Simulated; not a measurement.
# YAl2Pd5: from the listed structure to its properties, part 2 of 3

Aim: for YAl2Pd5, relax cell and atoms and compute bands, density of states and charges.

DFT LDA, scalar-relativistic, plane waves, PAW. The steps go on from the part before.

## (3) Full relaxation

Contents of input.yaml:

```yaml
crystal:
  lattice:
    - [-2.0554385, 2.0554385, 7.44508405]
    - [2.0554385, -2.0554385, 7.44508405]
    - [2.0554385, 2.0554385, -7.44508405]
  atoms:
    - { symbol: "Y", position: [0.0, 0.0, 0.0] }
    - { symbol: Al, position: [0.74668546, 0.74668546, 0.0] }
    - { symbol: Al, position: [0.25331454, 0.25331454, 0.0] }
    - { symbol: Pd, position: [0.5, 0.5, 0.0] }
    - { symbol: Pd, position: [0.85517617, 0.35517617, 0.5] }
    - { symbol: Pd, position: [0.35517617, 0.85517617, 0.5] }
    - { symbol: Pd, position: [0.14482383, 0.64482383, 0.5] }
    - { symbol: Pd, position: [0.64482383, 0.14482383, 0.5] }
basis:
  ecutwfc: 420
kpoints:
  mp_grid: { grid: [12, 12, 12] }
hamiltonian:
  xc: lda
scf:
  occupations: { method: gaussian, width: 0.1 }
output:
  forces: true
  stress: true
  eigenvalues: true
relax:
  adjacent_minimum: "off"
  f_tol: 0.005
  max_steps: 80
  cell: { stress_tol: 0.05 }
```

On the command line:

```sh
$ dft run input.yaml --threads 2 --pin off --max-ram 5120MiB --backend cpu --events-out ev --progress --plain --runs-dir out
```

Log:

```text
Warning: RAYON_NUM_THREADS=2 ignored (pool sized by the plan → 2); use --threads N
basis.fft_grid_basis auto: the FFT boxes are laid along the combinations [[1, 0, 1], [0, 1, 1], [0, 0, 1]] of the cell's own vectors, 4.111, 4.111 and 7.992 Å long. The dense box has 30×30×54 points. Along the cell's own vectors, as sized, it would have 54×54×54, 3.24 times as many. Of the 16 symmetry operations that the crystal satisfies within crystal.symmetry.tolerance (time reversal apart; of a slab, those that keep its plane) the dense box along the cell's own vectors carries 16, and the one as laid loses 12 of those. basis.fft_grid_basis: typed keeps the cell's own vectors: state it where this run's energies or levels are differenced outside the engine with another run's, or held beside a run that keeps those vectors.
Engine: dft, x86_64-unknown-linux-gnu
Pseudopotentials: kind: paw
Pseudopotential: Y, paw, valence charge 11, recommended cutoff 420 eV (normal), Y.paw
Pseudopotential: Al, paw, valence charge 3, recommended cutoff 420 eV (normal), Al.paw
Pseudopotential: Pd, paw, valence charge 18, recommended cutoff 420 eV (normal), Pd.paw
Functional definition: SPW92
  exchange = slater_x
  correlation = pw_c
Crystal: 8 atoms, lattice volume = 125.817 Å³
Basis set: ecut = 420 eV, 2509 PW (Γ), FFT grids on a1+a3, a2+a3, a3
Bands: 65, of which v1, the nominal top of the filled ones, is band 54 counted from 1 (53 counted from 0)
Symmetry: 16 space group operations
Space group: I4/mmm (ITA 139), of the structure as read, at distance tolerance 5.0e-5 Å
k-points: 163 of 1728
Non-local potential: Y, projectors of the file, l = 0: 3, l = 1: 2, l = 2: 2, l = 3: 1
Non-local potential: Al, projectors of the file, l = 0: 2, l = 1: 2, l = 2: 1
Non-local potential: Pd, projectors of the file, l = 0: 2, l = 1: 2, l = 2: 2, l = 3: 1
PAW form: soft (Blöchl's): semilocal exchange-correlation on the pseudo side does not see the compensation charge
PAW frozen core: Y, regenerated for the run's functional, and the local potential with it (the file was generated under x = pbe(κ = 0.804, μ = 0.2195149727645171), c = pbe(β = 0.06672455060314922))
PAW frozen core: Al, regenerated for the run's functional, and the local potential with it (the file was generated under x = pbe(κ = 0.804, μ = 0.2195149727645171), c = pbe(β = 0.06672455060314922))
PAW frozen core: Pd, regenerated for the run's functional, and the local potential with it (the file was generated under x = pbe(κ = 0.804, μ = 0.2195149727645171), c = pbe(β = 0.06672455060314922))
PAW one-centre angular grid: Y, 590 points (default); XC on 64 Gauss nodes
PAW one-centre angular grid: Al, 110 points (default); XC on 64 Gauss nodes
PAW one-centre angular grid: Pd, 590 points (default); XC on 64 Gauss nodes
Initial density: superposition of atomic densities (neutral atoms: chi_scale 0, normalization atom), corrected by the library's trained network
Initial wavefunctions: pseudopotential atomic-orbital guess
Functional: x = slater, c = lda
SCF iter   1: F=—  HF=-39002.006183 eV  |F-HF|=—  |Δ(HF+E_count)|=         —  Δρ=1.33e-2  dr2=3.52e-1  ethr=1.77e-3  ⟨swp⟩=6.0  Hψ=39376  notcnv=0  defer=32
preconditioner: auto → Kerker (q_TF=auto, 2.656 Å⁻¹)  [metal: Δε(μ)=0.006 eV  Ē_g=8.635 eV  σ=0.100 eV  W_gap=0.03  n_scr=42 (ndim 8)  ℏωp=26.7 eV  f_vac=0.000  D(μ)=1.82/eV (n_scr^D=10)]
SCF iter   2: F=—  HF=-39001.961319 eV  |F-HF|=—  |Δ(HF+E_count)|=   4.49e-2  Δρ=5.17e-3  dr2=8.77e-2  ethr=3.29e-4  ⟨swp⟩=1.0  Hψ=12232  notcnv=0  defer=58
SCF iter   3: F=—  HF=-39001.949034 eV  |F-HF|=—  |Δ(HF+E_count)|=   1.23e-2  Δρ=1.30e-3  dr2=1.35e-2  ethr=8.20e-5  ⟨swp⟩=1.3  Hψ=9985  notcnv=0  defer=58
SCF iter   4: F=—  HF=-39001.947036 eV  |F-HF|=—  |Δ(HF+E_count)|=   2.00e-3  Δρ=4.56e-4  dr2=8.30e-4  ethr=1.26e-5  ⟨swp⟩=1.9  Hψ=10970  notcnv=0  defer=58
SCF iter   5: F=—  HF=-39001.946879 eV  |F-HF|=—  |Δ(HF+E_count)|=   1.57e-4  Δρ=9.90e-5  dr2=1.45e-5  ethr=7.76e-7  ⟨swp⟩=2.0  Hψ=13710  notcnv=0  defer=58
SCF iter   6: F=—  HF=-39001.946877 eV  |F-HF|=—  |Δ(HF+E_count)|=   1.98e-6  Δρ=3.77e-5  dr2=2.46e-6  ethr=1.36e-8  ⟨swp⟩=2.0  Hψ=18080  notcnv=0  defer=287
SCF iter   7: F=—  HF=-39001.946876 eV  |F-HF|=—  |Δ(HF+E_count)|=   4.69e-7  Δρ=1.05e-5  dr2=1.46e-7  ethr=2.30e-9  ⟨swp⟩=2.0  Hψ=15590  notcnv=0  defer=300
SCF iter   8: F=-39001.946876 eV  HF=-39001.946876 eV  |F-HF|=4.53e-9  |Δ(HF+E_count)|=   5.02e-8  Δρ=1.95e-6  dr2=6.21e-9  ethr=9.35e-11  ⟨swp⟩=8.5  Hψ=37955  notcnv=0
SCF 1 converged in 8 iterations: F = -39001.946876 eV  dr2 = 6.21e-9
relax step   1: F+E_penalty+E_count = -39001.94687641 eV  Δ(F+E_penalty+E_count) = +0.000e0 eV  max|allowed force component| = 1.249e-2 eV/Å  Δτ_max = 0.0000 Å  P = -7.279 GPa  Ω = 125.817 Å³  (8 SCF iters, dr2 threshold 1.00e-7 eV, accepted)
Crystal: 8 atoms, lattice volume = 112.248 Å³
Basis set: ecut = 420 eV, 2203 PW (Γ), FFT grids on a1+a3, a2+a3, a3
Initial density: handed on by an earlier stage of this run
Initial wavefunctions: those handed on with the density
iter 1 solved again at ethr=1.47e-3 eV; its pass at ethr=3.10e-3 eV (dr2=1.57e0 eV) is discarded
SCF iter   1: F=—  HF=-39002.112243 eV  |F-HF|=—  |Δ(HF+E_count)|=         —  Δρ=3.10e-2  dr2=1.59e0  ethr=1.47e-3  ⟨swp⟩=1.5  Hψ=45696  notcnv=0
preconditioner: auto → Kerker (q_TF=auto, 2.707 Å⁻¹)  [metal: Δε(μ)=0.003 eV  Ē_g=9.223 eV  σ=0.100 eV  W_gap=0.02  n_scr=34 (ndim 8)  ℏωp=28.3 eV  f_vac=0.000  D(μ)=1.92/eV (n_scr^D=10)]
SCF iter   2: F=—  HF=-39001.857393 eV  |F-HF|=—  |Δ(HF+E_count)|=   2.55e-1  Δρ=1.63e-2  dr2=4.90e-1  ethr=1.47e-3  ⟨swp⟩=2.0  Hψ=12409  notcnv=0
SCF iter   3: F=—  HF=-39001.735557 eV  |F-HF|=—  |Δ(HF+E_count)|=   1.22e-1  Δρ=3.56e-3  dr2=3.58e-2  ethr=4.57e-4  ⟨swp⟩=2.1  Hψ=15856  notcnv=0  defer=197
SCF iter   4: F=—  HF=-39001.726880 eV  |F-HF|=—  |Δ(HF+E_count)|=   8.68e-3  Δρ=1.14e-3  dr2=2.75e-3  ethr=3.35e-5  ⟨swp⟩=1.6  Hψ=12743  notcnv=0  defer=200
SCF iter   5: F=—  HF=-39001.726154 eV  |F-HF|=—  |Δ(HF+E_count)|=   7.26e-4  Δρ=3.00e-4  dr2=9.23e-5  ethr=2.57e-6  ⟨swp⟩=2.1  Hψ=14446  notcnv=0  defer=201
SCF iter   6: F=—  HF=-39001.726136 eV  |F-HF|=—  |Δ(HF+E_count)|=   1.86e-5  Δρ=8.33e-5  dr2=5.91e-6  ethr=8.63e-8  ⟨swp⟩=2.0  Hψ=14585  notcnv=0  defer=218
SCF iter   7: F=-39001.726135 eV  HF=-39001.726135 eV  |F-HF|=2.14e-7  |Δ(HF+E_count)|=   5.08e-7  Δρ=2.06e-5  dr2=4.00e-7  ethr=7.48e-10  ⟨swp⟩=8.7  Hψ=44324  notcnv=0
SCF 2 converged in 7 iterations: F = -39001.726135 eV  dr2 = 4.00e-7
relax step   2: F+E_penalty+E_count = -39001.72613486 eV  Δ(F+E_penalty+E_count) = +2.207e-1 eV  max|allowed force component| = 6.935e-1 eV/Å  Δτ_max = 0.0960 Å  P = +12.246 GPa  Ω = 112.248 Å³  energy of the carried Pulay correction = +2.910e-3 eV  (7 SCF iters, dr2 threshold 8.00e-7 eV, rejected (line search))
Crystal: 8 atoms, lattice volume = 120.842 Å³
Basis set: ecut = 420 eV, 2357 PW (Γ), FFT grids on a1+a3, a2+a3, a3
iter 1 solved again at ethr=6.18e-4 eV; its pass at ethr=3.10e-3 eV (dr2=6.61e-1 eV) is discarded
SCF iter   1: F=—  HF=-39002.267703 eV  |F-HF|=—  |Δ(HF+E_count)|=         —  Δρ=1.97e-2  dr2=6.75e-1  ethr=6.18e-4  ⟨swp⟩=1.5  Hψ=45463  notcnv=0
preconditioner: auto → Kerker (q_TF=auto, 2.674 Å⁻¹)  [metal: Δε(μ)=0.016 eV  Ē_g=9.078 eV  σ=0.100 eV  W_gap=0.09  n_scr=42 (ndim 8)  ℏωp=27.2 eV  f_vac=0.000  D(μ)=1.71/eV (n_scr^D=2)]
SCF iter   2: F=—  HF=-39002.132388 eV  |F-HF|=—  |Δ(HF+E_count)|=   1.35e-1  Δρ=9.90e-3  dr2=1.25e-1  ethr=6.18e-4  ⟨swp⟩=2.6  Hψ=15869  notcnv=0
SCF iter   3: F=—  HF=-39002.095470 eV  |F-HF|=—  |Δ(HF+E_count)|=   3.69e-2  Δρ=3.69e-3  dr2=2.21e-2  ethr=1.17e-4  ⟨swp⟩=2.3  Hψ=15484  notcnv=0
SCF iter   4: F=—  HF=-39002.087906 eV  |F-HF|=—  |Δ(HF+E_count)|=   7.56e-3  Δρ=7.82e-4  dr2=1.98e-3  ethr=2.06e-5  ⟨swp⟩=2.0  Hψ=14621  notcnv=0
SCF iter   5: F=—  HF=-39002.087491 eV  |F-HF|=—  |Δ(HF+E_count)|=   4.15e-4  Δρ=2.46e-4  dr2=1.58e-4  ethr=1.85e-6  ⟨swp⟩=2.0  Hψ=14112  notcnv=0
SCF iter   6: F=—  HF=-39002.087461 eV  |F-HF|=—  |Δ(HF+E_count)|=   2.99e-5  Δρ=7.91e-5  dr2=1.58e-5  ethr=1.48e-7  ⟨swp⟩=2.0  Hψ=13665  notcnv=0  defer=1
SCF iter   7: F=—  HF=-39002.087459 eV  |F-HF|=—  |Δ(HF+E_count)|=   1.46e-6  Δρ=2.41e-5  dr2=9.23e-7  ethr=1.48e-8  ⟨swp⟩=2.0  Hψ=14510  notcnv=0  defer=1
SCF iter   8: F=—  HF=-39002.087461 eV  |F-HF|=—  |Δ(HF+E_count)|=   1.17e-6  Δρ=7.51e-6  dr2=1.62e-7  ethr=8.63e-10  ⟨swp⟩=2.1  Hψ=14396  notcnv=0  defer=51
SCF iter   9: F=—  HF=-39002.087461 eV  |F-HF|=—  |Δ(HF+E_count)|=   3.07e-8  Δρ=1.78e-6  dr2=3.57e-9  ethr=1.51e-10  ⟨swp⟩=2.0  Hψ=13168  notcnv=0  defer=51
SCF iter  10: F=—  HF=-39002.087461 eV  |F-HF|=—  |Δ(HF+E_count)|=  6.18e-10  Δρ=5.65e-7  dr2=4.83e-10  ethr=3.33e-12  ⟨swp⟩=2.1  Hψ=15035  notcnv=0  defer=57
SCF iter  11: F=-39002.087461 eV  HF=-39002.087461 eV  |F-HF|=1.46e-11  |Δ(HF+E_count)|=  5.09e-11  Δρ=1.53e-7  dr2=3.86e-11  ethr=1.00e-12  ⟨swp⟩=7.1  Hψ=38865  notcnv=0
SCF 3 converged in 11 iterations: F = -39002.087461 eV  dr2 = 3.86e-11
relax step   3: F+E_penalty+E_count = -39002.08746061 eV  Δ(F+E_penalty+E_count) = -1.406e-1 eV  max|allowed force component| = 4.700e-2 eV/Å  Δτ_max = 0.0213 Å  P = -1.541 GPa  Ω = 120.842 Å³  energy of the carried Pulay correction = +1.030e-3 eV  (11 SCF iters, accepted)
[... 11 lines left out ...]
relax step   4: F+E_penalty+E_count = -39002.09295681 eV  Δ(F+E_penalty+E_count) = -5.496e-3 eV  max|allowed force component| = 2.735e-2 eV/Å  Δτ_max = 0.0010 Å  P = +0.078 GPa  Ω = 119.683 Å³  energy of the carried Pulay correction = +1.276e-3 eV  (6 SCF iters, dr2 threshold 8.00e-7 eV, accepted)
[... 10 lines left out ...]
relax step   5: F+E_penalty+E_count = -39002.09312956 eV  Δ(F+E_penalty+E_count) = -1.727e-4 eV  max|allowed force component| = 1.608e-3 eV/Å  Δτ_max = 0.0033 Å  P = +0.004 GPa  Ω = 119.769 Å³  energy of the carried Pulay correction = +1.257e-3 eV  (6 SCF iters, dr2 threshold 4.68e-8 eV, accepted)
Initial wavefunctions: pseudopotential atomic-orbital guess (no wavefunctions were taken with the density)
iter 1 solved again at ethr=1.54e-8 eV; its pass at ethr=3.10e-3 eV (dr2=1.65e-5 eV) is discarded
SCF iter   1: F=—  HF=-39002.091952 eV  |F-HF|=—  |Δ(HF+E_count)|=         —  Δρ=3.92e-5  dr2=2.55e-7  ethr=1.54e-8  ⟨swp⟩=3.2  Hψ=66859  notcnv=0
preconditioner: auto → Kerker (q_TF=auto, 2.678 Å⁻¹)  [metal: Δε(μ)=0.013 eV  Ē_g=9.014 eV  σ=0.100 eV  W_gap=0.07  n_scr=42 (ndim 8)  ℏωp=27.4 eV  f_vac=0.000  D(μ)=1.67/eV (n_scr^D=2)]
SCF iter   2: F=—  HF=-39002.091952 eV  |F-HF|=—  |Δ(HF+E_count)|=   1.83e-7  Δρ=2.00e-5  dr2=6.75e-8  ethr=2.39e-10  ⟨swp⟩=2.0  Hψ=18110  notcnv=0
SCF iter   3: F=—  HF=-39002.091952 eV  |F-HF|=—  |Δ(HF+E_count)|=   5.73e-8  Δρ=3.20e-6  dr2=2.56e-9  ethr=6.31e-11  ⟨swp⟩=2.0  Hψ=19301  notcnv=0
SCF iter   4: F=—  HF=-39002.091952 eV  |F-HF|=—  |Δ(HF+E_count)|=   1.55e-9  Δρ=2.41e-7  dr2=1.10e-10  ethr=2.39e-12  ⟨swp⟩=2.0  Hψ=18472  notcnv=0
iter 5 did not close the SCF: its close was put off for the readings that it lacked (scf_convergence_deferred on its scf_iter line)
SCF iter   5: F=-39002.091952 eV  HF=-39002.091952 eV  |F-HF|=2.18e-11  |Δ(HF+E_count)|=  1.46e-11  Δρ=4.75e-8  dr2=1.16e-11  ethr=1.00e-12  ⟨swp⟩=1.0  Hψ=10595  notcnv=0
iter 6 did not close the SCF: its close was put off for the readings that it lacked (scf_convergence_deferred on its scf_iter line)
SCF iter   6: F=-39002.091952 eV  HF=-39002.091952 eV  |F-HF|=0.00e0  |Δ(HF+E_count)|=    0.00e0  Δρ=1.53e-8  dr2=6.24e-13  ethr=1.00e-12  ⟨swp⟩=1.0  Hψ=10595  notcnv=0
iter 7 did not close the SCF: its close was put off for the readings that it lacked (scf_convergence_deferred on its scf_iter line)
SCF iter   7: F=-39002.091952 eV  HF=-39002.091952 eV  |F-HF|=0.00e0  |Δ(HF+E_count)|=  7.28e-12  Δρ=6.52e-9  dr2=6.30e-14  ethr=1.00e-12  ⟨swp⟩=1.0  Hψ=10595  notcnv=0
iter 8 did not close the SCF: its close was put off for the readings that it lacked (scf_convergence_deferred on its scf_iter line)
SCF iter   8: F=-39002.091952 eV  HF=-39002.091952 eV  |F-HF|=7.28e-12  |Δ(HF+E_count)|=    0.00e0  Δρ=2.38e-9  dr2=7.86e-15  ethr=1.00e-12  ⟨swp⟩=1.0  Hψ=10595  notcnv=0
SCF iter   9: F=-39002.091952 eV  HF=-39002.091952 eV  |F-HF|=7.28e-12  |Δ(HF+E_count)|=    0.00e0  Δρ=4.82e-10  dr2=4.38e-16  ethr=1.00e-12  ⟨swp⟩=1.1  Hψ=22127  notcnv=0
SCF 6 converged in 9 iterations: F = -39002.091952 eV  dr2 = 4.38e-16
relax step   6: F+E_penalty+E_count = -39002.09195208 eV  Δ(F+E_penalty+E_count) = +1.177e-3 eV  max|allowed force component| = 1.560e-3 eV/Å  Δτ_max = 0.0000 Å  P = +0.003 GPa  Ω = 119.769 Å³  stress off target by 2.06e-2 GPa  SCF on the basis re-selected at this cell (its energy is not comparable with the rows above)  (9 SCF iters)
basis re-selected at this cell: Δ(F+E_penalty+E_count) = +1.177e-3 eV, ΔP = -0.001 GPa vs the last step (what re-selecting the basis moved, of the pressure what is left beyond the Pulay correction that the steps carried, after the strain that the cell walked since its last selection, with what the two solves' SCF thresholds leave and, on support functions, any second-order correction that the steps lacked; it is no measure of the basis error at this ecutwfc). This SCF's stress stands 2.06e-2 GPa from its target on what of the cell is left free (relax.cell.stress_tol is 5.00e-2 GPa) and its largest allowed force component is 1.56e-3 eV/Å (relax.f_tol is 5.00e-3 eV/Å): within both
SCF converged after 9 iterations
Free energy (F): -39002.091952 eV
Harris-Foulkes:  -39002.091952 eV  (|F-HF|=7.28e-12)
Internal energy: -39002.083613 eV  (E = F + TS)
E sigma→0 (E₀):  -39002.087783 eV
Entropy (-TS):   -0.008339 eV (-1.042 meV/atom)
Fermi energy:    17.341441 eV
--- Per-component energies (eV) ---
  E_band       = -938.232342
  E_kinetic    = 2940.270275
  E_local      = -11380.648176  (includes V_loc(G=0)·N_el)
  E_nonlocal   = 1185.514359
  E_hartree    = 4685.895331
  E_xc         = -1099.517986
  E_vxc        = -1327.780155  (∫ρ·V_xc dr)
  E_paw        = -21726.374931  (= ΣΔE_a)
  E_vpaw       = -1727.380228  (= ΣTr[D̂ρ^β])
  E_aug_tail   = 0.000922  (compensation charges beyond the density's cutoff)
  E_ewald      = -13611.068095
  E_core_change = 3.844688  (= ΣΔE_core)
  E_smearing   = -0.008339  (= −TS)
  E_closure    = -0.000000  (closes the sum)
  Σ components = -39002.091952   (vs F -39002.091952, Δ=0.00e0)
--- Forces (eV/Å), atoms counted from 1 ---
  atom   1  Y      0.00000000     0.00000000     0.00000000
  atom   2  Al    -0.00000000     0.00000000     0.00025187
  atom   3  Al     0.00000000     0.00000000    -0.00025187
  atom   4  Pd     0.00000000    -0.00000000     0.00000000
  atom   5  Pd     0.00000000     0.00000000     0.00156020
  atom   6  Pd    -0.00000000     0.00000000     0.00156020
  atom   7  Pd    -0.00000000     0.00000000    -0.00156020
  atom   8  Pd     0.00000000     0.00000000    -0.00156020
  max |Σ_I F_I| component: 4.34e-18 eV/Å
--- Stress (GPa, compression-positive) ---
        0.014073       0.000000       0.000000
        0.000000       0.014073       0.000000
        0.000000       0.000000      -0.020583
  P = ⅓ Tr σ = 0.0025 GPa (0.025 kbar)
--- Band table (eV; the first three rows and the last of 163) ---
  k-point 0: bands = ["-67.4701", "-67.4683", "-67.4481", "-67.4464", "-66.9232", "-33.3235", "-33.3235", "-33.3221", "-33.3221", "-33.3123", "-33.2836", "-33.2811", "-33.2521", "-33.1820", "-33.1820", "-33.1784", "-33.1784", "-32.7750", "-32.7750", "-32.6045", "-24.5150", "-4.7013", "-4.6324", "-4.6324", "7.5492", "11.0371", "11.3411", "11.5399", "11.7141", "11.7141", "11.9864", "12.1073", "12.4677", "12.5219", "12.5735", "13.4857", "13.4857", "13.5336", "13.9896", "14.1762", "14.1762", "14.2752", "14.2752", "14.8690", "14.8690", "15.2177", "15.2226", "15.3300", "15.4120", "15.9062", "16.2964", "16.3138", "18.1275", "18.1275", "20.2095", "20.3393", "20.3944", "20.3944", "20.5074", "20.6852", "20.9400", "22.4558", "22.4558", "22.8342", "25.1226"]
  k-point 1: bands = ["-67.4694", "-67.4675", "-67.4488", "-67.4471", "-66.9232", "-33.3250", "-33.3234", "-33.3141", "-33.3127", "-33.3114", "-33.2824", "-33.2820", "-33.2533", "-33.1917", "-33.1884", "-33.1808", "-33.1773", "-32.7752", "-32.7750", "-32.6043", "-24.5139", "-4.6998", "-4.6461", "-4.6392", "7.6759", "11.1417", "11.2441", "11.6359", "11.7825", "11.8926", "12.0670", "12.1848", "12.4985", "12.5911", "12.6708", "13.3532", "13.4285", "13.5657", "13.9765", "14.1193", "14.2085", "14.2788", "14.3281", "14.7763", "14.8005", "15.2154", "15.2470", "15.3133", "15.3187", "15.8073", "16.0522", "16.1471", "17.8590", "17.9958", "19.5794", "19.7046", "20.5371", "20.6160", "20.8304", "20.9974", "21.3466", "22.5160", "22.6239", "22.6478", "23.8209"]
  k-point 2: bands = ["-67.4673", "-67.4655", "-67.4508", "-67.4491", "-66.9232", "-33.3293", "-33.3272", "-33.3092", "-33.2888", "-33.2872", "-33.2845", "-33.2791", "-33.2566", "-33.2177", "-33.2154", "-33.1773", "-33.1740", "-32.7755", "-32.7750", "-32.6040", "-24.5111", "-4.6958", "-4.6781", "-4.6574", "8.0422", "10.9924", "11.5234", "11.9102", "11.9431", "12.2216", "12.2550", "12.3623", "12.5393", "12.8313", "12.9426", "12.9792", "13.2744", "13.7907", "13.9680", "14.1137", "14.2220", "14.2871", "14.3972", "14.5487", "14.6672", "15.0262", "15.0434", "15.1101", "15.2092", "15.5020", "15.8639", "15.9232", "17.3942", "17.7520", "18.6338", "19.0497", "20.2990", "20.6778", "20.6867", "21.3904", "21.9340", "22.3358", "22.3958", "23.2119", "23.5214"]
  k-point 162: bands = ["-67.4700", "-67.4684", "-67.4481", "-67.4464", "-66.9232", "-33.3248", "-33.3248", "-33.3208", "-33.3208", "-33.3152", "-33.2816", "-33.2804", "-33.2515", "-33.1805", "-33.1805", "-33.1799", "-33.1799", "-32.7750", "-32.7750", "-32.6047", "-24.5150", "-4.7019", "-4.6325", "-4.6325", "7.7214", "10.3693", "11.0563", "11.8904", "11.9790", "11.9790", "12.1863", "12.1932", "12.2866", "12.3028", "12.3927", "12.6900", "12.6900", "14.0350", "14.0728", "14.0728", "14.5640", "14.7792", "14.7792", "15.2337", "15.2624", "15.3565", "15.4004", "15.4004", "15.4006", "16.2959", "16.3143", "17.0402", "17.7191", "17.7191", "17.8045", "19.7224", "19.7224", "19.9026", "20.4677", "20.8506", "21.4801", "22.8748", "24.0957", "24.0957", "24.8248"]
--- Relaxed structure (5 steps of the walk, 4 accepted, 1 SCFs on fresh bases) ---
  F+E_penalty+E_count = -39002.09195208 eV   max|allowed force component| = 1.560e-3 eV/Å   (the final SCF, on the basis selected at the relaxed cell)
  cell:  # Å, volume = 119.7693 Å³
    - [-2.023678677429265, 2.023678677429265, 7.311429926726795]
    - [2.023678677429265, -2.023678677429265, 7.311429926726795]
    - [2.023678677429265, 2.023678677429265, -7.311429926726795]
  atoms:
    - { symbol: Y, position: [1.3162996973085838e-35, 3.5123752827165556e-35, 2.241827160103971e-35] }
    - { symbol: Al, position: [0.7469072798731768, 0.7469072798731768, -7.037541808802947e-35] }
    - { symbol: Al, position: [0.2530927201268234, 0.2530927201268234, -6.929838180024159e-35] }
    - { symbol: Pd, position: [0.5, 0.5, 3.960086672869506e-35] }
    - { symbol: Pd, position: [0.8564406120282517, 0.3564406120282518, 0.49999999999999994] }
    - { symbol: Pd, position: [0.3564406120282518, 0.8564406120282517, 0.49999999999999994] }
    - { symbol: Pd, position: [0.14355938797174825, 0.6435593879717482, 0.49999999999999994] }
    - { symbol: Pd, position: [0.6435593879717482, 0.14355938797174825, 0.49999999999999994] }
```

Run time: 2.7 min. Hardware: 2 threads of Intel Xeon Platinum 8488C (Sapphire Rapids), shared host; peak memory 1.1 GiB.

Relaxation path:

| step | energy from step 1 (eV/cell) | largest force component (eV/Å) | pressure (GPa) | volume (Å³) |
| --- | --- | --- | --- | --- |
| 1 | 0.0000 | 0.0125 | -7.28 | 125.82 |
| 2 | 0.2207 | 0.6935 | 12.25 | 112.25 |
| 3 | -0.1406 | 0.0470 | -1.54 | 120.84 |
| 4 | -0.1461 | 0.0274 | 0.08 | 119.68 |
| 5 | -0.1463 | 0.0016 | 0.00 | 119.77 |
| 6 | -0.1451 | 0.0016 | 0.00 | 119.77 |

Step 1 is the start. Step 6 repeats the geometry before it on a plane-wave basis chosen anew for that cell, so its energy need not be comparable with the rows above. Step 2 was tried and not accepted.

Lengths and angles in the start's conventional setting:

|  | before | after | change |
| --- | --- | --- | --- |
| a (Å) | 4.111 | 4.047 | -1.5 % |
| b (Å) | 4.111 | 4.047 | -1.5 % |
| c (Å) | 14.890 | 14.623 | -1.8 % |
| volume (Å³/atom) | 15.73 | 14.97 | -4.8 % |
| shortest distance (Å) | 2.554 | 2.526 | -1.1 % |
| space group (0.01 Å) | I4/mmm | I4/mmm | same |

The run keeps the 16 symmetry operations of the start, so it could not have lowered the symmetry.

[end of part 2 of 3]
